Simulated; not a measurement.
# RbVF3: magnetic states, part 4 of 4

This session on RbVF3 sets out to find which magnetic order is lowest.

DFT PBE, scalar-relativistic, plane waves, PAW for the base; runs at other levels say so in their headings and inputs. The steps go on from the part before.

## 8. Start: antiferromagnetic, doubled cell, propagation vector (1/2, 1/2, 1/2), with U = 4 eV

Input file input.yaml:

```yaml
crystal:
  lattice:
    - [4.182, 0.0, 4.182]
    - [0.0, 4.182, 4.182]
    - [0.0, 0.0, 8.364]
  atoms:
    - { symbol: Rb, position: [0.0, 0.0, 0.0] }
    - { symbol: V, position: [0.5, 0.5, 0.75], spin: 2.0 }
    - { symbol: F, position: [0.5, 0.5, 0.5] }
    - { symbol: F, position: [0.0, 0.5, 0.0] }
    - { symbol: F, position: [0.5, 0.0, 0.0] }
    - { symbol: Rb, position: [0.0, 0.0, 0.5] }
    - { symbol: V, position: [0.5, 0.5, 0.25], spin: -2.0 }
    - { symbol: F, position: [0.5, 0.5, 0.0] }
    - { symbol: F, position: [0.0, 0.5, 0.5] }
    - { symbol: F, position: [0.5, 0.0, 0.5] }
basis:
  ecutwfc: 420
kpoints:
  mp_grid: { grid: [8, 8, 4] }
hamiltonian:
  xc: pbe
  hubbard: { sites: [{ species: V, l: d, u_eff: 4.0 }] }
scf:
  occupations: { method: gaussian, width: 0.05 }
output:
  forces: true
  stress: true
  eigenvalues: true
  populations: true
magnetization:
  spin_polarized: true
```

Run with:

```bash
dft run input.yaml --threads 1 --pin off --max-ram 2560MiB --backend cpu --events-out ev --progress --plain --runs-dir out
```

What it wrote:

```text
Warning: RAYON_NUM_THREADS=1 ignored (pool sized by the plan → 1); use --threads N
Rb: projections on atomic orbitals take those of the free atom [Ar 3d10] 4s2 4p6 5s1, of charge +0.00 (hamiltonian.pseudopotentials.projection_atoms); the dataset's partial waves leave at most 2.5e-6 of an orbital's norm unspanned inside its sphere
V: projections on atomic orbitals take those of the free atom [Ne] 3s2 3p6 3d3 4s2, of charge +0.00 (hamiltonian.pseudopotentials.projection_atoms); the dataset's partial waves leave at most 5.8e-7 of an orbital's norm unspanned inside its sphere
F: projections on atomic orbitals take those of the free atom [He] 2s2 2p5, of charge +0.00 (hamiltonian.pseudopotentials.projection_atoms); the dataset's partial waves leave at most 1.6e-8 of an orbital's norm unspanned inside its sphere
Engine: dft, aarch64-unknown-linux-gnu
Pseudopotentials: kind: paw
Pseudopotential: Rb, paw, valence charge 9, recommended cutoff 420 eV (normal), Rb.paw
Pseudopotential: V, paw, valence charge 13, recommended cutoff 420 eV (normal), V.paw
Pseudopotential: F, paw, valence charge 7, recommended cutoff 420 eV (normal), F.paw
Functional definition: PBE
  parameter kappa = 0.804
  parameter beta = 0.06672455060314922
  exchange = pbe_x(kappa = kappa, mu = beta*pi^2/3)
  correlation = pbe_c(beta = beta)
Crystal: 10 atoms, lattice volume = 146.279 Å³
Basis set: ecut = 420 eV, 2837 PW (Γ), exchange–correlation on 80×80×120 points (8 copies of the dense FFT grid, shifted against one another)
Bands: 55, of which v1, the nominal top of the filled ones, is band 43 counted from 1 (42 counted from 0)
Symmetry: 48 space group operations
Space group: Fm-3m (ITA 225), of the structure as read, at distance tolerance 5.3e-5 Å
Magnetic group: BNS 225.121 (UNI 1623), of the structure as read, at distance tolerance 5.3e-5 Å
k-points: 19 of 256
Non-local potential: Rb, projectors of the file, l = 0: 3, l = 1: 2, l = 2: 2
Non-local potential: V, projectors of the file, l = 0: 3, l = 1: 2, l = 2: 3, l = 3: 1
Non-local potential: F, projectors of the file, l = 0: 2, l = 1: 2, l = 2: 1
PAW form: soft (Blöchl's): semilocal exchange-correlation on the pseudo side does not see the compensation charge
PAW one-centre angular grid: Rb, 110 points (default); XC on 64 Gauss nodes
PAW one-centre angular grid: V, 590 points (default); XC on 64 Gauss nodes
PAW one-centre angular grid: F, 110 points (default); XC on 64 Gauss nodes
Initial density: superposition of atomic densities (chi_scale 0.1, normalization cell, long waves kept (reshape's long-wave potential 0.00 eV rms))
Starting moments: Σ|m| = 4 μB on 2 of 10 sites
Starting magnetic order: antiferromagnet; a translation exchanges its spin sublattices: spin-degenerate at every k-point
Initial wavefunctions: pseudopotential atomic-orbital guess
Functional: x = pbe(κ = 0.804, μ = 0.2195149727645171), c = pbe(β = 0.06672455060314922)
SCF iter   1: F=—  HF=-17229.466097 eV  |F-HF|=—  |Δ(HF+E_count)|=         —  Δρ=1.44e-1 (↑1.44e-1 ↓1.44e-1)  dr2=1.04e2  dr2_m=3.17e0  M=0.000 μB ∫|m|=6.508 μB  β_m=1.00  ethr=3.10e-3  ⟨swp⟩=6.0  Hψ=3911  notcnv=0  defer=4
preconditioner: auto → Resta (q_TF=auto, 2.497 Å⁻¹)  ε∞=6.0  [insulator: Δε(μ)=0.154 eV  Ē_g=11.148 eV  σ=0.050 eV  W_gap=0.97  n_scr=50 (ndim 8)  ℏωp=24.9 eV  f_vac=0.000  D(μ)=0.34/eV (n_scr^D=0)  ε∞_Penn≈6.0]
spin=Collinear: Resta preconditioning applied to the charge; magnetization (m = ρ↑ − ρ↓) channel mixes plain (no charge-response kernel on spin).
SCF iter   2: F=—  HF=-17214.405968 eV  |F-HF|=—  |Δ(HF+E_count)|=    1.51e1  Δρ=2.80e-2 (↑2.80e-2 ↓2.80e-2)  dr2=3.59e0  dr2_m=2.20e-1  M=0.000 μB ∫|m|=6.179 μB  β_m=1.00  ethr=3.10e-3  ⟨swp⟩=4.0  Hψ=2790  notcnv=0  defer=96
SCF iter   3: F=—  HF=-17215.773176 eV  |F-HF|=—  |Δ(HF+E_count)|=    1.37e0  Δρ=1.82e-2 (↑1.82e-2 ↓1.82e-2)  dr2=1.67e0  dr2_m=2.80e-2  M=0.000 μB ∫|m|=6.139 μB  β_m=1.00  ethr=3.10e-3  ⟨swp⟩=2.3  Hψ=1361  notcnv=0  defer=95
SCF iter   4: F=—  HF=-17216.246172 eV  |F-HF|=—  |Δ(HF+E_count)|=   4.73e-1  Δρ=5.82e-3 (↑5.82e-3 ↓5.82e-3)  dr2=1.09e-1  dr2_m=7.27e-3  M=0.000 μB ∫|m|=6.080 μB  β_m=0.30  ethr=1.94e-3  ⟨swp⟩=3.6  Hψ=2256  notcnv=0  defer=88
SCF iter   5: F=—  HF=-17216.729024 eV  |F-HF|=—  |Δ(HF+E_count)|=   4.83e-1  Δρ=3.83e-3 (↑3.83e-3 ↓3.83e-3)  dr2=5.41e-2  dr2_m=3.04e-3  M=0.000 μB ∫|m|=6.064 μB  β_m=0.30  ethr=1.27e-4  ⟨swp⟩=3.0  Hψ=1221  notcnv=0  defer=88
SCF iter   6: F=—  HF=-17216.976693 eV  |F-HF|=—  |Δ(HF+E_count)|=   2.48e-1  Δρ=1.22e-3 (↑1.22e-3 ↓1.22e-3)  dr2=3.20e-3  dr2_m=4.89e-4  M=0.000 μB ∫|m|=6.056 μB  β_m=1.00  ethr=6.29e-5  ⟨swp⟩=3.3  Hψ=2073  notcnv=0  defer=81
SCF iter   7: F=—  HF=-17217.095225 eV  |F-HF|=—  |Δ(HF+E_count)|=   1.19e-1  Δρ=5.67e-4 (↑5.67e-4 ↓5.67e-4)  dr2=9.74e-4  dr2_m=3.55e-5  M=0.000 μB ∫|m|=6.043 μB  β_m=0.30  ethr=3.72e-6  ⟨swp⟩=2.5  Hψ=1905  notcnv=0  defer=81
SCF iter   8: F=—  HF=-17217.153332 eV  |F-HF|=—  |Δ(HF+E_count)|=   5.81e-2  Δρ=3.39e-4 (↑3.39e-4 ↓3.39e-4)  dr2=4.29e-4  dr2_m=5.63e-5  M=0.000 μB ∫|m|=6.035 μB  β_m=0.30  ethr=1.13e-6  ⟨swp⟩=2.4  Hψ=1912  notcnv=0  defer=81
Mixer restart at iter 8: flushing history
spin-set hold released at iteration 8 (site moments contracting): the magnetisation degrees of freedom join the quasi-Newton model from the next iteration; the mixer history was flushed
SCF iter   9: F=—  HF=-17217.182552 eV  |F-HF|=—  |Δ(HF+E_count)|=   2.92e-2  Δρ=2.82e-4 (↑2.82e-4 ↓2.82e-4)  dr2=2.95e-4  dr2_m=4.64e-5  M=0.000 μB ∫|m|=6.030 μB  β_m=0.65  ethr=4.99e-7  ⟨swp⟩=2.1  Hψ=1488  notcnv=0  defer=81
SCF iter  10: F=—  HF=-17217.212355 eV  |F-HF|=—  |Δ(HF+E_count)|=   2.98e-2  Δρ=1.30e-4 (↑1.30e-4 ↓1.30e-4)  dr2=6.03e-5  dr2_m=9.95e-6  M=0.000 μB ∫|m|=6.014 μB  β_m=0.77  ethr=3.43e-7  ⟨swp⟩=2.6  Hψ=1930  notcnv=0  defer=81
SCF iter  11: F=—  HF=-17217.212355 eV  |F-HF|=—  |Δ(HF+E_count)|=   3.80e-7  Δρ=5.15e-5 (↑5.15e-5 ↓5.15e-5)  dr2=1.38e-5  dr2_m=1.39e-6  M=0.000 μB ∫|m|=6.013 μB  β_m=0.88  ethr=7.01e-8  ⟨swp⟩=2.3  Hψ=1571  notcnv=0  defer=80
SCF iter  12: F=—  HF=-17217.212355 eV  |F-HF|=—  |Δ(HF+E_count)|=   3.73e-8  Δρ=2.96e-5 (↑2.96e-5 ↓2.96e-5)  dr2=3.88e-6  dr2_m=9.55e-9  M=0.000 μB ∫|m|=6.012 μB  β_m=0.84  ethr=1.61e-8  ⟨swp⟩=2.2  Hψ=1604  notcnv=0  defer=80
SCF iter  13: F=—  HF=-17217.212354 eV  |F-HF|=—  |Δ(HF+E_count)|=   8.05e-7  Δρ=1.20e-5 (↑1.20e-5 ↓1.20e-5)  dr2=6.09e-7  dr2_m=5.06e-9  M=0.000 μB ∫|m|=6.012 μB  β_m=0.83  ethr=4.51e-9  ⟨swp⟩=2.1  Hψ=1562  notcnv=0  defer=80
SCF iter  14: F=-17217.212354 eV  HF=-17217.212354 eV  |F-HF|=1.15e-8  |Δ(HF+E_count)|=   6.76e-8  Δρ=3.41e-6 (↑3.41e-6 ↓3.41e-6)  dr2=7.49e-8  dr2_m=2.66e-9  M=0.000 μB ∫|m|=6.012 μB  ethr=1.16e-10  ⟨swp⟩=10.7  Hψ=4811  notcnv=0
SCF 1 converged in 14 iterations: F = -17217.212354 eV  dr2 = 7.49e-8
SCF converged after 14 iterations
Magnetization: 0.0000 μB (43.0000 up, 43.0000 down)
Absolute magnetization: 6.0033 μB (∫|ρ↑−ρ↓|, with the PAW one-centre terms)
Spin contamination: 2.9922 ħ² per cell (⟨S²⟩ above its minimum at these occupations)
Per-site moments (μB) at R_I (Å): [(-1.1754067591618075e-16, 1.2198122305553836), (2.2665141898918884, 0.8625374999999996), (-4.3192042971028576e-17, 0.8625375000000001), (-7.142850551417112e-18, 0.8625375000000001), (-1.0031784362356968e-17, 0.8625375000000001), (1.175406759161806e-16, 1.2198122305553836), (-2.26651418989189, 0.8625375000000001), (2.1023900188866752e-17, 0.8625374999999996), (7.142850551417147e-18, 0.8625375000000001), (1.0031784362356996e-17, 0.8625375000000001)]
Free energy (F): -17217.212354 eV
Harris-Foulkes:  -17217.212354 eV  (|F-HF|=1.15e-8)
Internal energy: -17217.212354 eV  (E = F + TS)
E sigma→0 (E₀):  -17217.212354 eV
Fermi energy:    8.884989 eV
--- Per-component energies (eV) ---
  E_band       = -733.125801
  E_kinetic    = 2300.222816
  E_local      = -7367.756154  (includes V_loc(G=0)·N_el)
  E_nonlocal   = 712.388805
  E_hartree    = 2864.869042
  E_xc         = -1000.705994
  E_vxc        = -1217.640554  (∫ρ·V_xc dr)
  E_hubbard    = 1.833410  (on-site DFT+U / exact-exchange correction)
  E_vhub       = -10.249147  (the Hubbard potential's part of the band-sum identity)
  E_paw        = -8675.220556  (= ΣΔE_a)
  E_vpaw       = -879.844369  (= ΣTr[D̂ρ^β])
  E_aug_tail   = 0.012560  (compensation charges beyond the density's cutoff)
  E_ewald      = -6052.856283
  E_smearing   = -0.000000  (= −TS)
  E_closure    = -0.000000  (closes the sum)
  Σ components = -17217.212354   (vs F -17217.212354, Δ=0.00e0)
--- Forces (eV/Å), atoms counted from 1 ---
  atom   1  Rb     0.00000000     0.00000000     0.00000000
  atom   2  V      0.00000000    -0.00000000    -0.00000000
  atom   3  F      0.00000000    -0.00000000     0.00000000
  atom   4  F      0.00000000    -0.00000000    -0.00000000
  atom   5  F      0.00000000     0.00000000    -0.00000000
  atom   6  Rb     0.00000000    -0.00000000     0.00000000
  atom   7  V      0.00000000    -0.00000000    -0.00000000
  atom   8  F      0.00000000    -0.00000000    -0.00000000
  atom   9  F     -0.00000000    -0.00000000     0.00000000
  atom  10  F     -0.00000000    -0.00000000     0.00000000
  max |Σ_I F_I| component: 1.64e-28 eV/Å
--- Stress (GPa, compression-positive) ---
        4.754595      -0.000000       0.000000
       -0.000000       4.754595      -0.000000
        0.000000       0.000000       4.754595
  P = ⅓ Tr σ = 4.7546 GPa (47.546 kbar)
--- Band table (eV; the first three rows and the last of 38) ---
  k-point 0 ↑: bands = ["-56.2019", "-53.5342", "-30.1319", "-30.1319", "-30.1319", "-27.5056", "-27.5056", "-27.5056", "-18.6017", "-18.4795", "-16.0788", "-15.7396", "-15.7396", "-15.7396", "-15.7278", "-15.7278", "-3.0578", "-3.0578", "-3.0578", "-2.7071", "-2.7071", "-2.7071", "0.5071", "1.7999", "1.7999", "1.9069", "1.9069", "1.9069", "2.1986", "2.1986", "2.1986", "3.0611", "3.0611", "3.0611", "3.3502", "3.3502", "3.3502", "3.5818", "3.5818", "3.5818", "6.7413", "6.7413", "6.7413", "10.8302", "11.8995", "11.8995", "13.3082", "13.3082", "13.3082", "13.4165", "13.4165", "13.7438", "13.7438", "13.7438", "14.1905"]
  k-point 1 ↑: bands = ["-56.2019", "-53.5342", "-30.1319", "-30.1318", "-30.1318", "-27.5058", "-27.5055", "-27.5055", "-18.5748", "-18.4895", "-16.0487", "-15.8086", "-15.7397", "-15.7397", "-15.7274", "-15.7274", "-2.9719", "-2.9719", "-2.8741", "-2.7195", "-2.7195", "-2.6323", "0.7169", "1.6552", "1.8409", "1.8409", "1.9128", "1.9128", "2.0315", "2.2268", "2.2268", "2.8722", "2.8722", "2.8980", "3.1335", "3.2838", "3.2838", "3.4399", "3.4399", "3.5022", "6.7905", "6.8049", "6.8049", "11.5881", "12.0792", "12.0792", "13.2274", "13.2644", "13.2644", "13.7783", "13.7783", "13.9694", "13.9694", "14.0096", "14.4535"]
  k-point 2 ↑: bands = ["-56.2019", "-53.5343", "-30.1320", "-30.1317", "-30.1317", "-27.5060", "-27.5055", "-27.5055", "-18.5263", "-18.5208", "-15.9493", "-15.9469", "-15.7399", "-15.7399", "-15.7269", "-15.7269", "-2.8204", "-2.8204", "-2.7957", "-2.7957", "-2.6128", "-2.6118", "1.1174", "1.2302", "1.8923", "1.8923", "1.9130", "1.9130", "1.9677", "2.2853", "2.2853", "2.3339", "2.6545", "2.6545", "3.2574", "3.2574", "3.2625", "3.2625", "3.3130", "3.3163", "6.8373", "6.8624", "6.8624", "12.3024", "12.3024", "13.0067", "13.1885", "13.2392", "13.2392", "13.3792", "13.6472", "13.6472", "14.8920", "14.8920", "14.9302"]
  k-point 18 ↓: bands = ["-56.2017", "-53.5340", "-30.1320", "-30.1320", "-30.1318", "-27.5057", "-27.5057", "-27.5056", "-18.5174", "-18.5174", "-15.9696", "-15.9641", "-15.7340", "-15.7340", "-15.7337", "-15.7255", "-2.7859", "-2.7858", "-2.7351", "-2.7351", "-2.5637", "-2.5493", "1.0975", "1.1829", "1.7971", "1.7971", "1.8515", "1.8607", "2.0048", "2.0048", "2.3806", "2.8145", "2.8472", "2.8472", "2.9038", "2.9038", "3.0209", "3.0283", "3.3626", "3.3626", "6.8549", "6.8549", "6.9377", "11.9422", "12.1270", "13.1638", "13.3692", "13.3692", "13.3836", "13.7768", "14.0800", "14.0800", "14.6573", "14.6600", "15.0418"]
Occupation matrices written to <dir>
--- Löwdin populations: 10 sites ---
  site symbol       q [e]    m [muB]
     0     Rb      8.1476     0.0000
     1      V     11.7836     2.9377
     2      F      7.6418     0.0000
     3      F      7.6418     0.0000
     4      F      7.6418     0.0000
     5     Rb      8.1476     0.0000
     6      V     11.7836    -2.9377
     7      F      7.6418     0.0000
     8      F      7.6418     0.0000
     9      F      7.6418     0.0000
  spilling = 0.003337 (of n_electrons = 86.000000)
```

Wall time 18 s (1 thread of Arm Neoverse V2, shared host); peak memory 0.67 GiB.

Result: -1721.7212 eV/atom at zero smearing, pressure 4.75 GPa and a gap of 3.89 eV on the mesh. Site moments in spheres: V +2.27, V -2.27 μB; cell moment 0.00 μB.

## 9. The magnetic starts in order of energy with U = 4 eV

All runs keep the base geometry. A propagation vector, in units of the reciprocal vectors, doubles the cell. Energies are extrapolated to zero smearing. Site moments are spin moments in atom-centred spheres that scale with the neighbour distance.

| start | ends | energy above the lowest (meV/atom) | site moments (μB) | gap on the mesh (eV) | pressure (GPa) | CPU time |
| --- | --- | --- | --- | --- | --- | --- |
| antiferromagnetic, doubled cell, propagation vector (1/2, 1/2, 1/2) | antiferromagnetic | 0.00 | V +2.27, V -2.27 | 3.89 | 4.8 | 18 s |
| ferromagnetic | ferromagnetic | 5.10 | V +2.27 | 3.16 | 5.0 | 27 s |
| no spin | non-magnetic (imposed) | 868 | none | metal | 0.6 | 5.9 s |

## 10. Summary of results

The summary covers parts 1 to 4.

| quantity | value |
| --- | --- |
| lowest state with U = 2 eV | antiferromagnetic; moments V +2.25, V -2.25 μB; gap 2.91 eV |
| lowest state with U = 4 eV | antiferromagnetic; moments V +2.27, V -2.27 μB; gap 3.89 eV |

**Reading.** Lowest with U = 2 eV: the antiferromagnetic state (site moments V +2.25, V -2.25 μB); the best ferromagnetic state lies 7.54 meV/atom higher. The lowest state with U = 4 eV is antiferromagnetic, with site moments V +2.27, V -2.27 μB; the best ferromagnetic state lies 5.10 meV/atom higher. Only these starts were tried, so a lower state is not ruled out. The magnetic state reached may not be the lowest one. 
